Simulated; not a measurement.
# SiAsH5 (singlet): correlated methods under varied settings at a displaced geometry (v2)

Aim: run SiAsH5 (singlet) at one geometry under a spread of methods and options, and see what each costs and gives.

Program: an electronic-structure code, Gaussian basis. Level of theory: the settings change from run to run. These are calculated values, not measurements.

12 further runs of the same task are left out: 5 that didn't finish, 7 set aside as unsound or not needed. Runs told in other sessions of the task aren't counted.

**1. The system**

The geometry is a PBE0/def2-TZVP stationary point (not a proven minimum) with its atoms shifted at random (size 0.100 Å). No spin-orbit coupling is included. The filled d shell of As may be among the frozen orbitals whatever the setting's name suggests.

7 atoms, charge 0, spin multiplicity 1.

Atoms are counted from 1 here; the program's logs count them from 0.

Bond lengths: Si1–As2 2.356 Å, Si1–H3 1.467 Å, Si1–H4 1.427 Å, Si1–H5 1.563 Å, As2–H6 1.474 Å, As2–H7 1.407 Å. Angles: As2–Si1–H3 110.7°, As2–Si1–H4 111.8°, As2–Si1–H5 105.2°, H3–Si1–H4 109.5°, H3–Si1–H5 104.7°, H4–Si1–H5 114.7°, Si1–As2–H6 97.6°, Si1–As2–H7 97.3°, H6–As2–H7 97.7°.

Coordinates:

```xyz
7
AsH5Si
Si    0.0884   -0.0022    1.6653
As   -0.0094    0.0062   -0.6887
H     0.7171   -1.2348    2.1529
H     0.8002    1.1271    2.1711
H    -1.3987   -0.1006    2.1374
H    -0.8712   -1.1779   -0.8521
H    -1.0093    0.9875   -0.8220
```

**2. CCSD(T) on RHF/STO-3G**

The input, in.yaml:

```yaml
crystal:
  periodic: [false, false, false]
  atoms:
    - {symbol: Si, position_ang: [0.088392, -0.002188, 1.665297]}
    - {symbol: As, position_ang: [-0.009432, 0.006186, -0.688665]}
    - {symbol: H, position_ang: [0.717100, -1.234818, 2.152879]}
    - {symbol: H, position_ang: [0.800207, 1.127073, 2.171093]}
    - {symbol: H, position_ang: [-1.398657, -0.100642, 2.137356]}
    - {symbol: H, position_ang: [-0.871223, -1.177914, -0.852100]}
    - {symbol: H, position_ang: [-1.009300, 0.987465, -0.822040]}
basis:
  gaussian: {orbitals: STO-3G}
magnetization: {spin_polarized: false}
correlation: {method: ccsd_t, electrons: outside_noble_gas}
output: {forces: true}
```

On the command line:

```
> dft run in.yaml --threads 1 --pin off --events-out ev --progress --plain --max-ram 2393MiB
```

The log of the run, shortened:

```text
Functional definition: HF
  name "HF"
  cite "Fock, Z. Phys. 61, 126 (1930) doi:10.1007/BF01340294"
  parent pbe
[...]
340 factors; integrals over basis functions are off by at most 3.2e-5 eV
[...]
mean field -67968.56760707 eV, -2497.7987888099 hartree, gradient 7.1e-6 eV, S^2 0.000000; 0 other end points of the search recorded, 0 dependent functions left out
19 core orbitals not correlated: weight in the atoms' cores, before any rotation towards them, 0.992 or more for the frozen orbitals, at most 0.004 for the correlated occupied ones
reference -67968.56760707 eV, -2497.7987888099 hartree; 7, 7 occupied and 6, 6 virtual orbitals, 340 factors
second order -1.92790929 eV of doubles, -0.00000000 eV of singles
cycle   1  -2.51997316 eV  change   -5.9e-1 eV  update   6.5e-2
[...]
cycle   8  -2.84689726 eV  change   -7.9e-6 eV  update   4.3e-6
perturbative correction -0.01711965 eV, -0.0006291357 hartree
[...]
Total energy: -67971.43162398 eV, -2497.9040394902 hartree
Atom 0 at     0.088392    -0.002188     1.665297 Å, force    -2.751914    -1.508005    -0.051817 eV/Å
Atom 1 at    -0.009432     0.006186    -0.688665 Å, force     2.527378    -1.043517     0.155387 eV/Å
Atom 2 at     0.717100    -1.234818     2.152879 Å, force    -0.018902     0.433508    -0.223589 eV/Å
Atom 3 at     0.800207     1.127073     2.171093 Å, force     0.093638     0.517400     0.264290 eV/Å
Atom 4 at    -1.398657    -0.100642     2.137356 Å, force     2.235954     0.481743    -0.330842 eV/Å
Atom 5 at    -0.871223    -1.177914    -0.852100 Å, force    -0.428922    -0.029738     0.192947 eV/Å
Atom 6 at    -1.009300     0.987465    -0.822040 Å, force    -1.657233     1.148609    -0.006376 eV/Å
Dipole moment:    -0.161684     0.024832     0.187817 e Å
```

It took 0.54 s on 1 thread of Arm Neoverse V1, shared host.

From the report: correlation -2.8640 eV; T1 0.005; largest double amplitude 0.06.

**3. CCSD(T) on RHF/cc-pVDZ**

Changes to in.yaml since step 2:

```diff
@@ -11,5 +11,4 @@
 basis:
-  gaussian: {orbitals: STO-3G}
+  gaussian: {orbitals: cc-pVDZ}
 magnetization: {spin_polarized: false}
-correlation: {method: ccsd_t, electrons: outside_noble_gas}
-output: {forces: true}
+correlation: {method: ccsd_t, electrons: valence, diis_vectors: 12}
```

Same command.

The log of the run, shortened:

```text
Functional definition: HF
  name "HF"
  cite "Fock, Z. Phys. 61, 126 (1930) doi:10.1007/BF01340294"
  parent pbe
[...]
725 factors; integrals over basis functions are off by at most 1.1e-3 eV
[...]
mean field -68735.78744182 eV, -2525.9935976968 hartree, gradient 1.8e-6 eV, S^2 0.000000; 0 other end points of the search recorded, 0 dependent functions left out
14 core orbitals not correlated: weight in the atoms' cores, before any rotation towards them, 1.000 or more for the frozen orbitals, at most 0.000 for the correlated occupied ones
reference -68735.78744182 eV, -2525.9935976968 hartree; 12, 12 occupied and 44, 44 virtual orbitals, 725 factors
second order -6.53087578 eV of doubles, -0.00000000 eV of singles
cycle   1  -7.40571650 eV  change   -8.7e-1 eV  update   7.2e-2
[...]
cycle   8  -7.74749543 eV  change   -1.7e-5 eV  update   2.1e-5
perturbative correction -0.20109075 eV, -0.0073899489 hartree
Total energy: -68743.73602800 eV, -2526.2857028513 hartree
```

Run time: 3.4 s. Hardware: 1 thread of Arm Neoverse V1, shared host.

From the report: correlation -7.9486 eV; T1 0.009; largest double amplitude 0.04.

**4. MRCISD+Q(relaxed)(4,3)/STO-3G**

Changes to in.yaml since step 3:

```diff
@@ -11,4 +11,3 @@
 basis:
-  gaussian: {orbitals: cc-pVDZ}
-magnetization: {spin_polarized: false}
-correlation: {method: ccsd_t, electrons: valence, diis_vectors: 12}
+  gaussian: {orbitals: STO-3G}
+correlation: {method: fic_mrcisd_q_relaxed, electrons: valence, active_space: {window: {electrons: 4, orbitals: 3}, states: [{multiplicity: 1, weights: [0.5, 0.5, 0.5]}, {multiplicity: 3, weights: [1]}]}}
```

The command is unchanged.

The log of the run:

```text
Functional definition: HF
  name "HF"
  cite "Fock, Z. Phys. 61, 126 (1930) doi:10.1007/BF01340294"
  parent pbe
  exchange = exact_x
  correlation = 0
479 factors; integrals over basis functions are off by at most 6.8e-8 eV
mean field evaluation 1: about -67968.0963 eV, gradient 9.9e0 eV
mean field evaluation 2: about -67968.0993 eV, gradient 9.8e0 eV
mean field evaluation 4: about -67968.5662 eV, gradient 4.1e-1 eV
mean field evaluation 8: about -67968.5678 eV, gradient 2.1e-6 eV
mean field -67968.56784460 eV, -2497.7987975390 hartree, gradient 9.5e-6 eV, S^2 0.000000; 0 other end points of the search recorded, 0 dependent functions left out
reference -67968.56784460 eV, -2497.7987975390 hartree; 26, 26 occupied and 6, 6 virtual orbitals, 479 factors
state -67968.77370075 eV, -2497.8063626131 hartree
state -67959.06058813 eV, -2497.4494123082 hartree
state -67954.44000104 eV, -2497.2796088644 hartree
contracted CI cycle   1: correlation -0.00000000 eV, -0.0000000000 hartree, residual 9.79e0 eV
contracted CI cycle   2: correlation -2.46692560 eV, -0.0906578438 hartree, residual 1.65e0 eV
contracted CI cycle   3: correlation -2.52962181 eV, -0.0929618868 hartree, residual 3.30e-1 eV
contracted CI cycle   4: correlation -2.53236011 eV, -0.0930625176 hartree, residual 1.16e-1 eV
contracted CI cycle   5: correlation -2.53275737 eV, -0.0930771167 hartree, residual 3.87e-2 eV
contracted CI cycle   6: correlation -2.53279420 eV, -0.0930784700 hartree, residual 1.04e-2 eV
contracted CI cycle   7: correlation -2.53279643 eV, -0.0930785519 hartree, residual 2.59e-3 eV
contracted CI cycle   8: correlation -2.53279658 eV, -0.0930785574 hartree, residual 7.28e-4 eV
state -67968.77370075 eV, -2497.8063626131 hartree; corrected -67971.48427794 eV, -2497.9059744875 hartree
contracted CI cycle   1: correlation 0.00000000 eV, 0.0000000000 hartree, residual 9.66e0 eV
contracted CI cycle   2: correlation -2.48556187 eV, -0.0913427139 hartree, residual 1.76e0 eV
contracted CI cycle   3: correlation -2.57104360 eV, -0.0944841097 hartree, residual 4.48e-1 eV
contracted CI cycle   4: correlation -2.57671031 eV, -0.0946923572 hartree, residual 1.80e-1 eV
contracted CI cycle   5: correlation -2.57814504 eV, -0.0947450826 hartree, residual 8.87e-2 eV
contracted CI cycle   6: correlation -2.57813277 eV, -0.0947446319 hartree, residual 5.89e-2 eV
contracted CI cycle   7: correlation -2.57818542 eV, -0.0947465668 hartree, residual 4.36e-2 eV
contracted CI cycle   8: correlation -2.57821453 eV, -0.0947476362 hartree, residual 8.80e-3 eV
contracted CI cycle   9: correlation -2.57821716 eV, -0.0947477329 hartree, residual 2.84e-3 eV
contracted CI cycle  10: correlation -2.57821744 eV, -0.0947477432 hartree, residual 1.16e-3 eV
state -67959.06058813 eV, -2497.4494123082 hartree; corrected -67961.84740274 eV, -2497.5518258561 hartree
contracted CI cycle   1: correlation 0.00000000 eV, 0.0000000000 hartree, residual 1.02e1 eV
contracted CI cycle   2: correlation -2.98636291 eV, -0.1097468126 hartree, residual 1.99e0 eV
contracted CI cycle   3: correlation -3.09945051 eV, -0.1139027052 hartree, residual 9.02e-1 eV
contracted CI cycle   4: correlation -3.12704513 eV, -0.1149167890 hartree, residual 5.87e0 eV
contracted CI cycle   5: correlation -3.13463977 eV, -0.1151958868 hartree, residual 5.70e0 eV
contracted CI cycle   6: correlation -3.10802844 eV, -0.1142179384 hartree, residual 1.78e0 eV
contracted CI cycle   7: correlation -3.10999983 eV, -0.1142903858 hartree, residual 1.03e0 eV
contracted CI cycle   8: correlation -3.10990487 eV, -0.1142868959 hartree, residual 8.36e-1 eV
contracted CI cycle   9: correlation -3.11437634 eV, -0.1144512194 hartree, residual 2.56e-1 eV
contracted CI cycle  10: correlation -3.11442925 eV, -0.1144531638 hartree, residual 1.62e-1 eV
contracted CI cycle  11: correlation -3.11442874 eV, -0.1144531453 hartree, residual 1.51e-1 eV
contracted CI cycle  12: correlation -3.11411027 eV, -0.1144414418 hartree, residual 3.67e-1 eV
contracted CI cycle  13: correlation -3.11520130 eV, -0.1144815362 hartree, residual 2.59e-1 eV
contracted CI cycle  14: correlation -3.11902122 eV, -0.1146219157 hartree, residual 9.40e-1 eV
contracted CI cycle  15: correlation -3.11857323 eV, -0.1146054525 hartree, residual 7.26e-1 eV
contracted CI cycle  16: correlation -3.11096607 eV, -0.1143258945 hartree, residual 5.23e-1 eV
contracted CI cycle  17: correlation -3.11321457 eV, -0.1144085253 hartree, residual 1.12e-1 eV
contracted CI cycle  18: correlation -3.11317817 eV, -0.1144071877 hartree, residual 1.79e-1 eV
contracted CI cycle  19: correlation -3.11347436 eV, -0.1144180722 hartree, residual 1.72e-1 eV
contracted CI cycle  20: correlation -3.11374190 eV, -0.1144279043 hartree, residual 6.28e-2 eV
contracted CI cycle  21: correlation -3.11381273 eV, -0.1144305072 hartree, residual 5.85e-2 eV
contracted CI cycle  22: correlation -3.11381785 eV, -0.1144306954 hartree, residual 2.96e-2 eV
contracted CI cycle  23: correlation -3.11381777 eV, -0.1144306924 hartree, residual 3.47e-2 eV
contracted CI cycle  24: correlation -3.11382768 eV, -0.1144310567 hartree, residual 8.22e-3 eV
contracted CI cycle  25: correlation -3.11382886 eV, -0.1144311002 hartree, residual 5.02e-3 eV
contracted CI cycle  26: correlation -3.11383223 eV, -0.1144312237 hartree, residual 1.90e-2 eV
contracted CI cycle  27: correlation -3.11383014 eV, -0.1144311470 hartree, residual 4.32e-3 eV
contracted CI cycle  28: correlation -3.11383041 eV, -0.1144311571 hartree, residual 4.39e-3 eV
contracted CI cycle  29: correlation -3.11382924 eV, -0.1144311139 hartree, residual 1.58e-2 eV
contracted CI cycle  30: correlation -3.11383701 eV, -0.1144313994 hartree, residual 5.82e-2 eV
contracted CI cycle  31: correlation -3.11383239 eV, -0.1144312299 hartree, residual 1.21e-1 eV
contracted CI cycle  32: correlation -3.11383522 eV, -0.1144313338 hartree, residual 6.73e-2 eV
contracted CI cycle  33: correlation -3.11382882 eV, -0.1144310985 hartree, residual 5.46e-3 eV
contracted CI cycle  34: correlation -3.11382904 eV, -0.1144311066 hartree, residual 4.19e-3 eV
contracted CI cycle  35: correlation -3.11382919 eV, -0.1144311123 hartree, residual 5.48e-3 eV
contracted CI cycle  36: correlation -3.11382915 eV, -0.1144311107 hartree, residual 1.78e-3 eV
state -67954.44000104 eV, -2497.2796088644 hartree; corrected -67957.95776475 eV, -2497.4088842963 hartree
state -67961.00073255 eV, -2497.5207113004 hartree
contracted CI cycle   1: correlation 0.00000000 eV, 0.0000000000 hartree, residual 9.61e0 eV
contracted CI cycle   2: correlation -2.46052466 eV, -0.0904226136 hartree, residual 1.58e0 eV
contracted CI cycle   3: correlation -2.52747076 eV, -0.0928828371 hartree, residual 3.39e-1 eV
contracted CI cycle   4: correlation -2.53082043 eV, -0.0930059352 hartree, residual 1.09e-1 eV
contracted CI cycle   5: correlation -2.53116124 eV, -0.0930184600 hartree, residual 3.54e-2 eV
contracted CI cycle   6: correlation -2.53119949 eV, -0.0930198656 hartree, residual 1.63e-2 eV
contracted CI cycle   7: correlation -2.53120754 eV, -0.0930201615 hartree, residual 6.91e-3 eV
contracted CI cycle   8: correlation -2.53120874 eV, -0.0930202055 hartree, residual 3.29e-3 eV
contracted CI cycle   9: correlation -2.53120901 eV, -0.0930202156 hartree, residual 1.57e-3 eV
state -67961.00073255 eV, -2497.5207113004 hartree; corrected -67963.72509264 eV, -2497.6208296872 hartree
Total energy: -67963.74792614 eV, -2497.6216688029 hartree
```

It took 1.3 s on 1 thread of Arm Neoverse V1, shared host.

From the report: 9 determinants; active occupations (of the averaged states) 1.80, 1.39, 0.81.

(Part 1 of 2 ends here.)
